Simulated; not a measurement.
# ZrTaN: from a guess to a relaxed structure, part 2 of 3

Where does this trial cell of ZrTaN go when cell and atoms are let free?

DFT PBE, scalar-relativistic, plane waves, PAW. The steps go on from the part before.

**4. Rough relaxation on the coarse mesh**

The input, input.yaml:

```yaml
crystal:
  lattice:
    - [3.57592516, 0.0, 0.0]
    - [-1.78796258, 3.09684203, 0.0]
    - [0.0, 0.0, 3.93957003]
  atoms:
    - { symbol: Zr, position: [0.66666667, 0.33333333, 0.0] }
    - { symbol: Ta, position: [0.33333333, 0.66666667, 0.5] }
    - { symbol: "N", position: [0.0, 0.0, 0.5] }
basis:
  ecutwfc: 420
kpoints:
  mp_grid: { grid: [6, 6, 4] }
hamiltonian:
  xc: pbe
scf:
  occupations: { method: gaussian, width: 0.1 }
  lower_state_search: "off"
output:
  forces: true
  stress: true
  eigenvalues: true
relax:
  adjacent_minimum: "off"
  f_tol: 0.04
  max_steps: 70
  cell: { stress_tol: 0.4 }
```

Command:

```
> dft run input.yaml --threads 1 --pin off --max-ram 2560MiB --backend cpu --events-out ev --progress --plain --runs-dir out
```

The program printed:

```text
Warning: RAYON_NUM_THREADS=1 ignored (pool sized by the plan → 1); use --threads N
Engine: dft, aarch64-unknown-linux-gnu
Pseudopotentials: kind: paw
Pseudopotential: Zr, paw, valence charge 12, recommended cutoff 420 eV (normal), Zr.paw
Pseudopotential: Ta, paw, valence charge 13, recommended cutoff 420 eV (normal), Ta.paw
Pseudopotential: N, paw, valence charge 5, recommended cutoff 420 eV (normal), N.paw
Functional definition: PBE
  parameter kappa = 0.804
  parameter beta = 0.06672455060314922
  exchange = pbe_x(kappa = kappa, mu = beta*pi^2/3)
  correlation = pbe_c(beta = beta)
Crystal: 3 atoms, lattice volume = 43.627 Å³
Basis set: ecut = 420 eV, 847 PW (Γ), exchange–correlation on 48×48×54 points (8 copies of the dense FFT grid, shifted against one another)
Bands: 19, of which v1, the nominal top of the filled ones, is band 15 counted from 1 (14 counted from 0)
Symmetry: 12 space group operations
Space group: P-6m2 (ITA 187), of the structure as read, at distance tolerance 3.5e-5 Å
k-points: 21 of 144 (time reversal used)
Non-local potential: Zr, projectors of the file, l = 0: 3, l = 1: 2, l = 2: 2, l = 3: 2
Non-local potential: Ta, projectors of the file, l = 0: 3, l = 1: 2, l = 2: 2, l = 3: 1
Non-local potential: N, projectors of the file, l = 0: 2, l = 1: 2, l = 2: 1
PAW form: soft (Blöchl's): semilocal exchange-correlation on the pseudo side does not see the compensation charge
PAW one-centre angular grid: Zr, 590 points (default); XC on 64 Gauss nodes
PAW one-centre angular grid: Ta, 590 points (default); XC on 64 Gauss nodes
PAW one-centre angular grid: N, 110 points (default); XC on 64 Gauss nodes
Initial density: superposition of atomic densities (neutral atoms: chi_scale 0, normalization atom), corrected by the library's trained network
Initial wavefunctions: pseudopotential atomic-orbital guess
Functional: x = pbe(κ = 0.804, μ = 0.2195149727645171), c = pbe(β = 0.06672455060314922)
SCF iter   1: F=—  HF=-14499.530056 eV  |F-HF|=—  |Δ(HF+E_count)|=         —  Δρ=1.07e-2  dr2=1.00e-1  ethr=1.77e-3  ⟨swp⟩=5.0  Hψ=1794  notcnv=0
preconditioner: auto → none  [metal: Δε(μ)=0.139 eV  Ē_g=6.895 eV  σ=0.100 eV  W_gap=0.48  n_scr=8 (ndim 8)  ℏωp=21.0 eV  f_vac=0.000  D(μ)=1.17/eV (n_scr^D=8)  sad-step TF]
SCF iter   2: F=—  HF=-14499.521426 eV  |F-HF|=—  |Δ(HF+E_count)|=   8.63e-3  Δρ=7.07e-3  dr2=5.11e-2  ethr=3.34e-4  ⟨swp⟩=1.0  Hψ=567  notcnv=0
SCF iter   3: F=—  HF=-14499.512251 eV  |F-HF|=—  |Δ(HF+E_count)|=   9.18e-3  Δρ=1.68e-3  dr2=1.42e-3  ethr=1.70e-4  ⟨swp⟩=2.0  Hψ=508  notcnv=0
SCF iter   4: F=—  HF=-14499.511936 eV  |F-HF|=—  |Δ(HF+E_count)|=   3.14e-4  Δρ=3.63e-4  dr2=4.41e-5  ethr=4.74e-6  ⟨swp⟩=2.0  Hψ=547  notcnv=0
SCF iter   5: F=—  HF=-14499.511902 eV  |F-HF|=—  |Δ(HF+E_count)|=   3.43e-5  Δρ=9.61e-5  dr2=2.42e-6  ethr=1.47e-7  ⟨swp⟩=2.4  Hψ=644  notcnv=0
SCF iter   6: F=-14499.511902 eV  HF=-14499.511902 eV  |F-HF|=2.09e-9  |Δ(HF+E_count)|=   5.17e-7  Δρ=1.79e-5  dr2=8.83e-8  ethr=3.33e-10  ⟨swp⟩=4.2  Hψ=1749  notcnv=0
SCF 1 converged in 6 iterations: F = -14499.511902 eV  dr2 = 8.83e-8
relax step   1: F+E_penalty+E_count = -14499.51190242 eV  Δ(F+E_penalty+E_count) = +0.000e0 eV  max|allowed force component| = 1.665e-16 eV/Å  Δτ_max = 0.0000 Å  P = +16.751 GPa  Ω = 43.627 Å³  (6 SCF iters, dr2 threshold 1.00e-7 eV, accepted)
Crystal: 3 atoms, lattice volume = 47.351 Å³
Basis set: ecut = 420 eV, 913 PW (Γ), exchange–correlation on 48×48×54 points (8 copies of the dense FFT grid, shifted against one another)
Initial density: handed on by an earlier stage of this run
Initial wavefunctions: those handed on with the density
iter 1 solved again at ethr=5.20e-5 eV; its pass at ethr=3.10e-3 eV (dr2=1.56e-2 eV) is discarded
SCF iter   1: F=—  HF=-14499.765826 eV  |F-HF|=—  |Δ(HF+E_count)|=         —  Δρ=4.76e-3  dr2=1.51e-2  ethr=5.20e-5  ⟨swp⟩=1.0  Hψ=2535  notcnv=0
preconditioner: auto → Resta (q_TF=auto, 2.528 Å⁻¹)  ε∞=10.6  [insulator: Δε(μ)=0.129 eV  Ē_g=6.503 eV  σ=0.100 eV  W_gap=0.63  n_scr=20 (ndim 8)  ℏωp=20.2 eV  f_vac=0.000  D(μ)=1.57/eV (n_scr^D=8)  ε∞_Penn≈10.6]
SCF iter   2: F=—  HF=-14499.764294 eV  |F-HF|=—  |Δ(HF+E_count)|=   1.53e-3  Δρ=2.36e-3  dr2=2.94e-3  ethr=5.04e-5  ⟨swp⟩=2.0  Hψ=461  notcnv=0
SCF iter   3: F=—  HF=-14499.764058 eV  |F-HF|=—  |Δ(HF+E_count)|=   2.36e-4  Δρ=1.08e-3  dr2=8.35e-4  ethr=9.81e-6  ⟨swp⟩=1.1  Hψ=416  notcnv=0
SCF iter   4: F=—  HF=-14499.763989 eV  |F-HF|=—  |Δ(HF+E_count)|=   6.92e-5  Δρ=2.93e-4  dr2=4.66e-5  ethr=2.78e-6  ⟨swp⟩=2.0  Hψ=507  notcnv=0
SCF iter   5: F=—  HF=-14499.764090 eV  |F-HF|=—  |Δ(HF+E_count)|=   1.01e-4  Δρ=2.74e-4  dr2=3.75e-5  ethr=1.55e-7  ⟨swp⟩=2.0  Hψ=544  notcnv=0
SCF iter   6: F=—  HF=-14499.764084 eV  |F-HF|=—  |Δ(HF+E_count)|=   6.33e-6  Δρ=3.33e-5  dr2=5.07e-7  ethr=1.25e-7  ⟨swp⟩=2.0  Hψ=520  notcnv=0
SCF iter   7: F=-14499.764084 eV  HF=-14499.764084 eV  |F-HF|=9.80e-9  |Δ(HF+E_count)|=   3.76e-7  Δρ=6.83e-6  dr2=2.67e-8  ethr=1.00e-9  ⟨swp⟩=5.1  Hψ=1642  notcnv=0
SCF 2 converged in 7 iterations: F = -14499.764084 eV  dr2 = 2.67e-8
relax step   2: F+E_penalty+E_count = -14499.76408399 eV  Δ(F+E_penalty+E_count) = -2.522e-1 eV  max|allowed force component| = 1.696e-16 eV/Å  Δτ_max = 0.0000 Å  P = +1.953 GPa  Ω = 47.351 Å³  energy of the carried Pulay correction = -4.984e-3 eV  (7 SCF iters, dr2 threshold 3.00e-7 eV, accepted)
Crystal: 3 atoms, lattice volume = 48.979 Å³
Basis set: ecut = 420 eV, 939 PW (Γ), exchange–correlation on 48×48×54 points (8 copies of the dense FFT grid, shifted against one another)
iter 1 solved again at ethr=1.42e-4 eV; its pass at ethr=3.10e-3 eV (dr2=4.26e-2 eV) is discarded
SCF iter   1: F=—  HF=-14499.887194 eV  |F-HF|=—  |Δ(HF+E_count)|=         —  Δρ=7.60e-3  dr2=4.22e-2  ethr=1.42e-4  ⟨swp⟩=1.0  Hψ=2572  notcnv=0
preconditioner: auto → Kerker (q_TF=auto, 2.514 Å⁻¹)  [metal: Δε(μ)=0.044 eV  Ē_g=6.446 eV  σ=0.100 eV  W_gap=0.24  n_scr=20 (ndim 8)  ℏωp=19.9 eV  f_vac=0.000  D(μ)=3.02/eV (n_scr^D=22)]
SCF iter   2: F=—  HF=-14499.881032 eV  |F-HF|=—  |Δ(HF+E_count)|=   6.16e-3  Δρ=3.20e-3  dr2=5.64e-3  ethr=1.41e-4  ⟨swp⟩=2.0  Hψ=514  notcnv=0
SCF iter   3: F=—  HF=-14499.880427 eV  |F-HF|=—  |Δ(HF+E_count)|=   6.05e-4  Δρ=1.60e-3  dr2=1.79e-3  ethr=1.88e-5  ⟨swp⟩=1.0  Hψ=399  notcnv=0
SCF iter   4: F=—  HF=-14499.880177 eV  |F-HF|=—  |Δ(HF+E_count)|=   2.49e-4  Δρ=4.85e-4  dr2=2.07e-4  ethr=5.98e-6  ⟨swp⟩=2.1  Hψ=478  notcnv=0
SCF iter   5: F=—  HF=-14499.880255 eV  |F-HF|=—  |Δ(HF+E_count)|=   7.73e-5  Δρ=2.23e-4  dr2=2.01e-5  ethr=6.89e-7  ⟨swp⟩=2.3  Hψ=500  notcnv=0
SCF iter   6: F=—  HF=-14499.880259 eV  |F-HF|=—  |Δ(HF+E_count)|=   4.32e-6  Δρ=3.51e-5  dr2=4.77e-7  ethr=6.71e-8  ⟨swp⟩=2.7  Hψ=665  notcnv=0
SCF iter   7: F=-14499.880259 eV  HF=-14499.880259 eV  |F-HF|=3.65e-9  |Δ(HF+E_count)|=   2.29e-7  Δρ=6.69e-6  dr2=2.82e-8  ethr=1.00e-9  ⟨swp⟩=5.0  Hψ=1575  notcnv=0
SCF 3 converged in 7 iterations: F = -14499.880259 eV  dr2 = 2.82e-8
relax step   3: F+E_penalty+E_count = -14499.88025913 eV  Δ(F+E_penalty+E_count) = -1.162e-1 eV  max|allowed force component| = 1.773e-16 eV/Å  Δτ_max = 0.0000 Å  P = -1.483 GPa  Ω = 48.979 Å³  energy of the carried Pulay correction = -6.820e-3 eV  (7 SCF iters, dr2 threshold 3.00e-7 eV, accepted)
[... from here on, the SCF cycles and remarks between the steps are left out ...]
relax step   4: F+E_penalty+E_count = -14500.00157780 eV  Δ(F+E_penalty+E_count) = -1.213e-1 eV  max|allowed force component| = 7.401e-17 eV/Å  Δτ_max = 0.0000 Å  P = -0.662 GPa  Ω = 49.512 Å³  energy of the carried Pulay correction = -7.161e-3 eV  (7 SCF iters, dr2 threshold 3.00e-7 eV, accepted)
relax step   5: F+E_penalty+E_count = -14500.08264863 eV  Δ(F+E_penalty+E_count) = -8.107e-2 eV  max|allowed force component| = 1.234e-16 eV/Å  Δτ_max = 0.0000 Å  P = -1.252 GPa  Ω = 50.517 Å³  energy of the carried Pulay correction = -8.088e-3 eV  (7 SCF iters, dr2 threshold 3.00e-7 eV, accepted)
relax step   6: F+E_penalty+E_count = -14500.14918659 eV  Δ(F+E_penalty+E_count) = -6.654e-2 eV  max|allowed force component| = 4.503e-16 eV/Å  Δτ_max = 0.0000 Å  P = +0.868 GPa  Ω = 50.792 Å³  energy of the carried Pulay correction = -8.074e-3 eV  (6 SCF iters, dr2 threshold 3.00e-7 eV, accepted)
relax step   7: F+E_penalty+E_count = -14500.15595818 eV  Δ(F+E_penalty+E_count) = -6.772e-3 eV  max|allowed force component| = 2.159e-16 eV/Å  Δτ_max = 0.0000 Å  P = +0.209 GPa  Ω = 51.753 Å³  energy of the carried Pulay correction = -8.911e-3 eV  (6 SCF iters, dr2 threshold 3.00e-7 eV, accepted)
relax step   8: F+E_penalty+E_count = -14500.16107625 eV  Δ(F+E_penalty+E_count) = -5.118e-3 eV  max|allowed force component| = 1.974e-16 eV/Å  Δτ_max = 0.0000 Å  P = -0.136 GPa  Ω = 51.567 Å³  energy of the carried Pulay correction = -8.809e-3 eV  (6 SCF iters, dr2 threshold 3.00e-7 eV, accepted)
relax step   9: F+E_penalty+E_count = -14500.27967411 eV  Δ(F+E_penalty+E_count) = -1.186e-1 eV  max|allowed force component| = 2.405e-16 eV/Å  Δτ_max = 0.0000 Å  P = +1.879 GPa  Ω = 51.567 Å³  stress off target by 5.13e0 GPa  SCF on the basis re-selected at this cell (its energy is not comparable with the rows above)  (6 SCF iters)
relax step  10: F+E_penalty+E_count = -14500.31187430 eV  Δ(F+E_penalty+E_count) = -3.220e-2 eV  max|allowed force component| = 1.542e-16 eV/Å  Δτ_max = 0.0000 Å  P = +1.217 GPa  Ω = 52.494 Å³  energy of the carried Pulay correction = -1.140e-3 eV  (6 SCF iters, dr2 threshold 3.00e-7 eV, accepted)
relax step  11: F+E_penalty+E_count = -14500.32542907 eV  Δ(F+E_penalty+E_count) = -1.355e-2 eV  max|allowed force component| = 2.714e-16 eV/Å  Δτ_max = 0.0000 Å  P = -0.079 GPa  Ω = 53.695 Å³  energy of the carried Pulay correction = -2.891e-3 eV  (6 SCF iters, dr2 threshold 3.00e-7 eV, accepted)
relax step  12: F+E_penalty+E_count = -14500.32537293 eV  Δ(F+E_penalty+E_count) = +5.615e-5 eV  max|allowed force component| = 4.194e-16 eV/Å  Δτ_max = 0.0000 Å  P = +0.597 GPa  Ω = 53.842 Å³  energy of the carried Pulay correction = -3.086e-3 eV  (6 SCF iters, dr2 threshold 3.00e-7 eV, accepted)
relax step  13: F+E_penalty+E_count = -14500.32608870 eV  Δ(F+E_penalty+E_count) = -7.158e-4 eV  max|allowed force component| = 1.974e-16 eV/Å  Δτ_max = 0.0000 Å  P = +0.077 GPa  Ω = 53.831 Å³  energy of the carried Pulay correction = -3.093e-3 eV  (6 SCF iters, dr2 threshold 3.00e-7 eV, accepted)
iter 1 solved again at ethr=6.71e-8 eV; its pass at ethr=3.10e-3 eV (dr2=2.01e-5 eV) is discarded
SCF iter   1: F=—  HF=-14500.330901 eV  |F-HF|=—  |Δ(HF+E_count)|=         —  Δρ=3.65e-4  dr2=7.80e-6  ethr=6.71e-8  ⟨swp⟩=3.1  Hψ=2876  notcnv=0
preconditioner: auto → Resta (q_TF=auto, 2.475 Å⁻¹)  ε∞=9.6  [insulator: Δε(μ)=0.128 eV  Ē_g=6.446 eV  σ=0.100 eV  W_gap=0.62  n_scr=22 (ndim 8)  ℏωp=18.9 eV  f_vac=0.000  D(μ)=4.06/eV (n_scr^D=42)  ε∞_Penn≈9.6]
SCF iter   2: F=—  HF=-14500.330954 eV  |F-HF|=—  |Δ(HF+E_count)|=   5.29e-5  Δρ=1.85e-4  dr2=1.45e-6  ethr=2.60e-8  ⟨swp⟩=2.0  Hψ=493  notcnv=0
SCF iter   3: F=—  HF=-14500.330983 eV  |F-HF|=—  |Δ(HF+E_count)|=   2.87e-5  Δρ=2.51e-5  dr2=4.36e-8  ethr=4.82e-9  ⟨swp⟩=2.0  Hψ=525  notcnv=0
iter 4 did not close the SCF: its close was put off for the readings that it lacked (scf_convergence_deferred on its scf_iter line)
SCF iter   4: F=-14500.330983 eV  HF=-14500.330983 eV  |F-HF|=1.60e-9  |Δ(HF+E_count)|=   4.49e-7  Δρ=2.16e-6  dr2=6.16e-10  ethr=1.45e-10  ⟨swp⟩=2.0  Hψ=534  notcnv=0
iter 5 did not close the SCF: its close was put off for the readings that it lacked (scf_convergence_deferred on its scf_iter line)
SCF iter   5: F=-14500.330983 eV  HF=-14500.330983 eV  |F-HF|=5.09e-11  |Δ(HF+E_count)|=   1.67e-9  Δρ=4.44e-7  dr2=5.65e-11  ethr=2.05e-12  ⟨swp⟩=2.0  Hψ=537  notcnv=0
SCF iter   6: F=-14500.330983 eV  HF=-14500.330983 eV  |F-HF|=1.82e-12  |Δ(HF+E_count)|=  6.91e-11  Δρ=4.52e-8  dr2=6.66e-13  ethr=1.00e-12  ⟨swp⟩=2.0  Hψ=1193  notcnv=0
SCF 14 converged in 6 iterations: F = -14500.330983 eV  dr2 = 6.66e-13
relax step  14: F+E_penalty+E_count = -14500.33098318 eV  Δ(F+E_penalty+E_count) = -4.894e-3 eV  max|allowed force component| = 2.220e-16 eV/Å  Δτ_max = 0.0000 Å  P = +0.112 GPa  Ω = 53.831 Å³  stress off target by 3.57e-1 GPa  SCF on the basis re-selected at this cell (its energy is not comparable with the rows above)  (6 SCF iters)
basis re-selected at this cell: Δ(F+E_penalty+E_count) = -4.894e-3 eV, ΔP = +0.035 GPa vs the last step (what re-selecting the basis moved, of the pressure what is left beyond the Pulay correction that the steps carried, after the strain that the cell walked since its last selection, with what the two solves' SCF thresholds leave and, on support functions, any second-order correction that the steps lacked; it is no measure of the basis error at this ecutwfc). This SCF's stress stands 3.57e-1 GPa from its target on what of the cell is left free (relax.cell.stress_tol is 4.00e-1 GPa) and its largest allowed force component is 2.22e-16 eV/Å (relax.f_tol is 4.00e-2 eV/Å): within both
SCF converged after 6 iterations
Free energy (F): -14500.330983 eV
Harris-Foulkes:  -14500.330983 eV  (|F-HF|=1.82e-12)
Internal energy: -14500.310660 eV  (E = F + TS)
E sigma→0 (E₀):  -14500.320822 eV
Entropy (-TS):   -0.020323 eV (-6.774 meV/atom)
Fermi energy:    13.738692 eV
--- Per-component energies (eV) ---
  E_band       = -263.322819
  E_kinetic    = 826.303503
  E_local      = -1675.482164  (includes V_loc(G=0)·N_el)
  E_nonlocal   = 142.670613
  E_hartree    = 562.397152
  E_xc         = -438.045247
  E_vxc        = -468.441702  (∫ρ·V_xc dr)
  E_paw        = -11478.479150  (= ΣΔE_a)
  E_vpaw       = -213.167622  (= ΣTr[D̂ρ^β])
  E_aug_tail   = 0.000250  (compensation charges beyond the density's cutoff)
  E_ewald      = -2439.675618
  E_smearing   = -0.020323  (= −TS)
  E_closure    = -0.000000  (closes the sum)
  Σ components = -14500.330983   (vs F -14500.330983, Δ=0.00e0)
--- Forces (eV/Å), atoms counted from 1 ---
  atom   1  Zr     0.00000000     0.00000000     0.00000000
  atom   2  Ta    -0.00000000    -0.00000000     0.00000000
  atom   3  N      0.00000000     0.00000000     0.00000000
  max |Σ_I F_I| component: 2.22e-16 eV/Å
--- Stress (GPa, compression-positive) ---
       -0.009903      -0.000000       0.000000
       -0.000000      -0.009903       0.000000
        0.000000       0.000000       0.356526
  P = ⅓ Tr σ = 0.1122 GPa (1.122 kbar)
--- Band table (eV; the first three rows and the last of 21) ---
  k-point 0: bands = ["-54.3352", "-35.3875", "-20.9215", "-20.9215", "-20.8412", "-13.4553", "-13.1585", "-13.1585", "-2.4406", "7.3875", "7.3875", "9.1124", "9.4516", "12.9688", "14.7773", "14.7773", "14.9101", "14.9101", "16.7585"]
  k-point 1: bands = ["-54.3351", "-35.3876", "-20.9215", "-20.9215", "-20.8387", "-13.4645", "-13.1586", "-13.1586", "-2.4153", "7.3786", "7.3786", "8.4703", "10.5085", "12.8953", "14.3173", "14.3173", "15.5683", "15.5683", "15.8878"]
  k-point 2: bands = ["-54.3351", "-35.3877", "-20.9214", "-20.9214", "-20.8362", "-13.4737", "-13.1587", "-13.1587", "-2.3898", "7.3697", "7.3697", "8.1915", "11.8124", "12.1161", "14.1150", "14.1150", "15.4941", "16.3402", "16.3402"]
  k-point 20: bands = ["-54.3209", "-35.3402", "-21.2263", "-21.1229", "-20.7983", "-13.4374", "-13.4330", "-13.3965", "-0.8968", "8.1100", "8.4568", "10.0255", "11.7883", "12.0355", "12.7532", "13.4081", "14.0064", "14.5280", "17.1160"]
--- Relaxed structure (12 steps of the walk, 12 accepted, 2 SCFs on fresh bases) ---
  F+E_penalty+E_count = -14500.33098318 eV   max|allowed force component| = 2.220e-16 eV/Å   (the final SCF, on the basis selected at the relaxed cell)
  cell:  # Å, volume = 53.8309 Å³
    - [3.409441217798764, -2.086758529479657e-33, 0.0]
    - [-1.704720608899382, 2.952662707323483, 0.0]
    - [0.0, 0.0, 5.347301716005344]
  atoms:
    - { symbol: Zr, position: [0.6666666666666666, 0.33333333333333326, 0.0] }
    - { symbol: Ta, position: [0.33333333333333326, 0.6666666666666665, 0.5] }
    - { symbol: N, position: [1.533369715671345e-33, 2.8572907648548902e-33, 0.5] }
```

It took 36 s on 1 thread of Arm Neoverse V1, shared host; peak memory 0.35 GiB.

Step by step:

| step | E - E(step 1) (eV/cell) | largest force component (eV/Å) | pressure (GPa) | volume (Å³) |
| --- | --- | --- | --- | --- |
| 1 | 0.0000 | 0.0000 | 16.75 | 43.63 |
| 2 | -0.2522 | 0.0000 | 1.95 | 47.35 |
| 3 | -0.3684 | 0.0000 | -1.48 | 48.98 |
| 4 | -0.4897 | 0.0000 | -0.66 | 49.51 |
| 5 | -0.5707 | 0.0000 | -1.25 | 50.52 |
| 6 | -0.6373 | 0.0000 | 0.87 | 50.79 |
| 7 | -0.6441 | 0.0000 | 0.21 | 51.75 |
| 8 | -0.6492 | 0.0000 | -0.14 | 51.57 |
| 9 | -0.7678 | 0.0000 | 1.88 | 51.57 |
| 10 | -0.8000 | 0.0000 | 1.22 | 52.49 |
| 11 | -0.8135 | 0.0000 | -0.08 | 53.70 |
| 12 | -0.8135 | 0.0000 | 0.60 | 53.84 |
| 13 | -0.8142 | 0.0000 | 0.08 | 53.83 |
| 14 | -0.8191 | 0.0000 | 0.11 | 53.83 |

Step 1 is the start. Steps 9, 14 each repeat the geometry before them on a plane-wave basis chosen anew, so the energy can jump there without any move.

|  | before | after | change |
| --- | --- | --- | --- |
| a (Å) | 3.576 | 3.409 | -4.7 % |
| b (Å) | 3.576 | 3.409 | -4.7 % |
| c (Å) | 3.940 | 5.347 | +35.7 % |
| volume (Å³/atom) | 14.54 | 17.94 | +23.4 % |
| shortest distance (Å) | 2.065 | 1.968 | -4.7 % |
| space group (0.01 Å) | P-6m2 | P-6m2 | same |

The run keeps the 12 symmetry operations of the start, so it could not have lowered the symmetry.

[end of part 2 of 3]
